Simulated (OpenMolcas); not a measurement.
# AsF3 (arsenic trifluoride) at HF/pcseg-2

What is the energy change on altering one bond length of AsF3 (arsenic trifluoride) at HF/pcseg-2? 

The results are computed with OpenMolcas 26.06.

**Measured values to compare with.**

NIST CCCBDB quotes, for the gas: dipole moment 2.59 D.

How close the calculation comes is told below.

## 1. Starting point

The species is AsF3 (4 atoms), meant as a singlet with charge 0. SMILES: `F[As](F)F`. The coordinates come from a PBE0-D4/def2-TZVP relaxation.

Bond lengths: F1–As2 1.715 Å, As2–F3 1.715 Å, As2–F4 1.715 Å. Angles: F1–As2–F3 95.9°, F1–As2–F4 95.9°, F3–As2–F4 95.9°.

## 2. The energy at HF/pcseg-2

File job.inp:

```
* AsF3 Hartree-Fock
>>> EXPORT MOLCAS_PRINT=2

&gateway
  baslib
  $CurrDir
  coord
  4
  bohr
  F     -0.84257219     0.74755676     2.57503530
  As    -0.87295898    -0.86405837    -0.23740629
  F      2.27517356    -1.63637054    -0.21304772
  F     -0.55966129     1.75287216    -2.12458129
  basis
  pcseg-2
  group
  NoSym

&seward

&scf
  prorbitals
  0
```

The basis set pcseg-2 is read from a file made from the Basis Set Exchange's data (not shown).

The run is started by

```sh
$ export MOLCAS_MEM=1860
$ pymolcas job.inp > job.log
```

Standard output:

```text
--- Start Module: gateway ---
[...]
--- Stop Module: gateway /rc=_RC_ALL_IS_WELL_ ---
--- Start Module: seward ---
[...]
      Basis functions          133
--- Stop Module: seward /rc=_RC_ALL_IS_WELL_ ---
[...]
--- Start Module: scf ---
[...]
       Convergence after  10 Iterations
[...]
::    Total SCF energy                              -2532.7340517723
[...]
      Total spin, S                                     0.0000000000
[...]
      Total electronic charge=   60.000000
      Total            charge=   -0.000000
[...]
      Dipole Moment (debye):
      Origin of the operator (angstrom)=   -0.1958   -0.1938   -0.0533
                   X= -1.9670E+00               Y= -1.9471E+00               Z= -5.3503E-01           Total=  2.8189E+00
      Quadrupole Moment (debye*angstrom):
[...]
--- Stop Module: scf /rc=_RC_ALL_IS_WELL_ ---
[...]
```

Wall time 22 s (1 thread of Arm Neoverse V1, shared host); peak memory 0.96 GiB.

## 3. The distorted shape, same level

File job.inp:

```
* AsF3 Hartree-Fock

&GATEWAY
  BasLib=$CurrDir
  Coord
  4
  bohr
  F     -0.87390007     0.48588449     2.76373769
  As    -0.90428686    -1.12573064    -0.04870391
  F      2.24384568    -1.89804281    -0.02434534
  F     -0.55966129     1.75287216    -2.12458129
  Basis=pcseg-2
  Group=NoSym

&SEWARD

&SCF
  PrOrbitals=0
```

The basis set pcseg-2 is read from a file made from the Basis Set Exchange's data (not shown).

The run is started by

```sh
$ export MOLCAS_MEM=1860
$ pymolcas job.inp > job.log
```

Standard output:

```text
--- Start Module: gateway ---
[...]
--- Stop Module: gateway /rc=_RC_ALL_IS_WELL_ ---
--- Start Module: seward ---
[...]
      Basis functions          133
--- Stop Module: seward /rc=_RC_ALL_IS_WELL_ ---
[...]
--- Start Module: scf ---
[...]
       Convergence after  11 Iterations
[...]
::    Total SCF energy                              -2532.7150496282
[...]
      Total spin, S                                     0.0000000000
[...]
      Total electronic charge=   60.000000
      Total            charge=   -0.000000
[...]
      Dipole Moment (debye):
      Origin of the operator (angstrom)=   -0.2100   -0.3124    0.0322
                   X= -2.0213E+00               Y= -2.8263E+00               Z=  1.5608E-01           Total=  3.4782E+00
      Quadrupole Moment (debye*angstrom):
[...]
--- Stop Module: scf /rc=_RC_ALL_IS_WELL_ ---
[...]
```

It took 23 s on 1 thread of Arm Neoverse V1, shared host; peak memory 0.96 GiB.

## 4. Results

At HF/pcseg-2:

| quantity | value |
| --- | --- |
| first shape: total energy | -2532.73405 Eh |
| first shape: dipole moment | 2.82 D |
| first shape: HOMO energy | -13.28 eV |
| first shape: LUMO energy | 2.16 eV |
| first shape: HOMO–LUMO gap | 15.44 eV |
| distorted shape: total energy | -2532.71505 Eh |
| distorted shape: dipole moment | 3.48 D |
| distorted shape: HOMO energy | -13.62 eV |
| distorted shape: LUMO energy | 1.54 eV |
| distorted shape: HOMO–LUMO gap | 15.16 eV |
| energy change with the As2–F4 bond stretched from 1.715 to 1.887 Å | 0.517 eV |

**Reading.** With the As2–F4 bond stretched from 1.715 to 1.887 Å the energy rises by 0.52 eV (11.9 kcal/mol). The first shape isn't relaxed at this level, so the change isn't measured from a minimum. The measured dipole moment is 2.59 D (NIST CCCBDB); the computed value is 0.23 D (9 %) too high.
